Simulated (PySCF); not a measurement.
# SnS (SMILES [S][Sn]): r2SCAN/STO-3G

What is the vertical ionisation energy of SnS at r2SCAN/STO-3G? The job is set up through a Python script.

The calculation is run with PySCF 2.14.0.

11 further runs of the same task are left out: 5 that didn't finish, 6 set aside as unsound or not needed.

### Step 1. The molecule

SnS has 2 atoms, charge 0, and is taken as a singlet. As SMILES, `[S][Sn]`. Geometry: the measured bond length.

Bond lengths: S1–Sn2 2.209 Å.

### Step 2. The energy at r2SCAN/STO-3G

Contents of job.py:

```python
from pyscf import gto, dft

molecule = gto.M(
    atom='''
S        0.000000       0.000000       0.000000
Sn       0.000000       0.000000       2.209026
''',
    max_memory=1860,
    basis='sto-3g',
    verbose=4,
)

myscf = dft.RKS(molecule)
myscf.xc = 'r2scan'
myscf.conv_tol = 1e-10
myscf.grids.level = 5
myscf.kernel()
if not myscf.converged:
    myscf = myscf.newton().run(myscf.mo_coeff, myscf.mo_occ)

e_final = myscf.e_tot
print('E(%s) = %.9f' % ('R2SCAN', e_final))
```

On the command line:

```sh
$ OMP_NUM_THREADS=1 python job.py
```

Log:

```text
PySCF version 2.14.0

[INPUT] num. atoms = 2
[INPUT] num. electrons = 66
[INPUT] charge = 0
[INPUT] spin (= nelec alpha-beta = 2S) = 0
[INPUT] symmetry False subgroup None
[INPUT] Mole.unit = angstrom
[INPUT] Symbol           X                Y                Z      unit          X                Y                Z       unit  Magmom
[INPUT]  1 S      0.000000000000   0.000000000000   0.000000000000 AA    0.000000000000   0.000000000000   0.000000000000 Bohr   0.0
[INPUT]  2 Sn     0.000000000000   0.000000000000   2.209026000000 AA    0.000000000000   0.000000000000   4.174454142043 Bohr   0.0

nuclear repulsion = 191.641822566145
number of shells = 16
number of NR pGTOs = 108
number of NR cGTOs = 36
basis = sto-3g
ecp = {}

******** <class 'pyscf.dft.rks.RKS'> ********
method = RKS
initial guess = minao
damping factor = 0
level_shift factor = 0
DIIS = <class 'pyscf.scf.diis.CDIIS'>
diis_start_cycle = 1
diis_space = 8
diis_damp = 0
SCF conv_tol = 1e-10
SCF conv_tol_grad = None
SCF max_cycles = 50
direct_scf = True
direct_scf_tol = 1e-13
XC library pyscf.dft.libxc version 7.0.0
    S. Lehtola, C. Steigemann, M. J.T. Oliveira, and M. A.L. Marques.,  SoftwareX 7, 1–5 (2018)
XC functionals = r2scan
    J. W. Furness, A. D. Kaplan, J. Ning, J. P. Perdew, and J. Sun.,  J. Phys. Chem. Lett. 11, 8208-8215 (2020)
    J. W. Furness, A. D. Kaplan, J. Ning, J. P. Perdew, and J. Sun.,  J. Phys. Chem. Lett. 11, 9248-9248 (2020)
    J. W. Furness, A. D. Kaplan, J. Ning, J. P. Perdew, and J. Sun.,  J. Phys. Chem. Lett. 11, 8208-8215 (2020)
    J. W. Furness, A. D. Kaplan, J. Ning, J. P. Perdew, and J. Sun.,  J. Phys. Chem. Lett. 11, 9248-9248 (2020)
radial grids:
    Treutler-Ahlrichs [JCP 102, 346 (1995); DOI:10.1063/1.469408] (M4) radial grids

becke partition: Becke, JCP 88, 2547 (1988); DOI:10.1063/1.454033
pruning grids: <function nwchem_prune>
grids dens level: 5
symmetrized grids: False
atomic radii adjust function: <function treutler_atomic_radii_adjust>
small_rho_cutoff = 0
Set gradient conv threshold to 1e-05
Initial guess from minao.
tot grids = 90056
init E= -6342.81449747204
  HOMO = -0.510273795322236  LUMO = -0.38508085423981  gap/eV = 3.40667
cycle= 1 E= -6359.08199786429  delta_E= -16.3  |g|= 0.702  |ddm|= 2.61
  HOMO = -0.0394296008011987  LUMO = 0.10950243466415  gap/eV = 4.05265
cycle= 2 E= -6358.70514852412  delta_E= 0.377  |g|= 0.728  |ddm|= 3.33
  HOMO = -0.0733419156499415  LUMO = 0.0586116028245303  gap/eV = 3.59064
cycle= 3 E= -6358.70837527806  delta_E= -0.00323  |g|= 1.16  |ddm|= 3.91
  HOMO = -0.0736290464573529  LUMO = 0.0578294531712706  gap/eV = 3.57717
cycle= 4 E= -6358.73050625563  delta_E= -0.0221  |g|= 1.14  |ddm|= 0.0377
  HOMO = -0.084733174277913  LUMO = 0.0440762825416131  gap/eV = 3.50508
cycle= 5 E= -6358.93973448564  delta_E= -0.209  |g|= 0.908  |ddm|= 0.386
  HOMO = -0.0927229009707441  LUMO = 0.036272359809063  gap/eV = 3.51014
cycle= 6 E= -6359.1570033537  delta_E= -0.217  |g|= 0.534  |ddm|= 0.565
  HOMO = -0.0981103872757406  LUMO = 0.0359725296281981  gap/eV = 3.64858
cycle= 7 E= -6359.27304849459  delta_E= -0.116  |g|= 0.00973  |ddm|= 0.82
  HOMO = -0.0981951500632011  LUMO = 0.0364073040226562  gap/eV = 3.66272
cycle= 8 E= -6359.27309271788  delta_E= -4.42e-05  |g|= 0.000239  |ddm|= 0.0172
  HOMO = -0.098198729734119  LUMO = 0.0364140432479009  gap/eV = 3.66300
cycle= 9 E= -6359.27309274353  delta_E= -2.56e-08  |g|= 2.62e-05  |ddm|= 0.000496
  HOMO = -0.0981962718387186  LUMO = 0.0364145935966895  gap/eV = 3.66295
cycle= 10 E= -6359.27309274376  delta_E= -2.29e-10  |g|= 1.53e-05  |ddm|= 7.96e-05
  HOMO = -0.0981965011554218  LUMO = 0.0364146527692461  gap/eV = 3.66296
cycle= 11 E= -6359.27309274387  delta_E= -1.06e-10  |g|= 6.63e-07  |ddm|= 2.83e-05
  HOMO = -0.0981964899929145  LUMO = 0.0364146563679081  gap/eV = 3.66296
cycle= 12 E= -6359.27309274388  delta_E= -1e-11  |g|= 2.33e-09  |ddm|= 1.17e-06
  HOMO = -0.0981964899273136  LUMO = 0.036414656316446  gap/eV = 3.66296
Extra cycle  E= -6359.27309274387  delta_E= 8.19e-12  |g|= 1.14e-08  |ddm|= 2.41e-08
converged SCF energy = -6359.27309274387
E(R2SCAN) = -6359.273092744
```

It took 11 s on 1 thread of Arm Neoverse V1, shared host; peak memory 0.24 GiB.

### Step 3. The doublet cation at the same level

Contents of run.py:

```python
from pyscf import gto, dft

molecule = gto.M(
    atom='''
S        0.000000       0.000000       0.000000
Sn       0.000000       0.000000       2.209026
''',
    charge=1,
    basis='sto-3g',
    verbose=3,
    max_memory=1860,
    spin=1,
)

mf = dft.UKS(molecule, xc='r2scan')
mf.grids.level = 5
mf.conv_tol = 1e-10
mf.kernel()
if not mf.converged:
    mf = mf.newton().run(mf.mo_coeff, mf.mo_occ)

etot = mf.e_tot
print('E(%s) = %.9f' % ('R2SCAN', etot))
```

On the command line:

```sh
$ OMP_NUM_THREADS=1 python run.py
```

Log:

```text
WARN: HOMO -0.510273795322206 >= LUMO -0.510273795322224

converged SCF energy = -6359.02925308418  <S^2> = 0.758057  2S+1 = 2.0080408
E(R2SCAN) = -6359.029253084
```

Run time: 14 s. Hardware: 1 thread of Arm Neoverse V1, shared host; peak memory 0.24 GiB.

### Step 4. Summary of results

Level: r2SCAN/STO-3G.

| quantity | value |
| --- | --- |
| singlet SnS: total energy | -6359.27309 Eh |
| singlet SnS: dipole moment | 0.72 D |
| singlet SnS: HOMO energy | -2.67 eV |
| singlet SnS: LUMO energy | 0.99 eV |
| singlet SnS: HOMO–LUMO gap | 3.66 eV |
| doublet cation: total energy | -6359.02925 Eh |
| doublet cation: HOMO energy (highest over α and β) | -10.22 eV |
| doublet cation: LUMO energy (lowest over α and β) | -10.14 eV |
| doublet cation: ⟨S²⟩ | 0.758 |
| vertical ionisation energy (to the doublet cation) | 6.635 eV |

What this shows: Removing an electron at fixed nuclei costs 6.64 eV (640 kJ/mol). −ε(HOMO) before ionisation, 2.67 eV, is 3.96 eV below this ionisation energy. In a minimal basis such a difference can be off by several eV, whatever the method. Relativity is left out (singlet SnS) although the molecule holds a heavy atom. Relativity is left out (doublet cation) although the molecule holds a heavy atom.
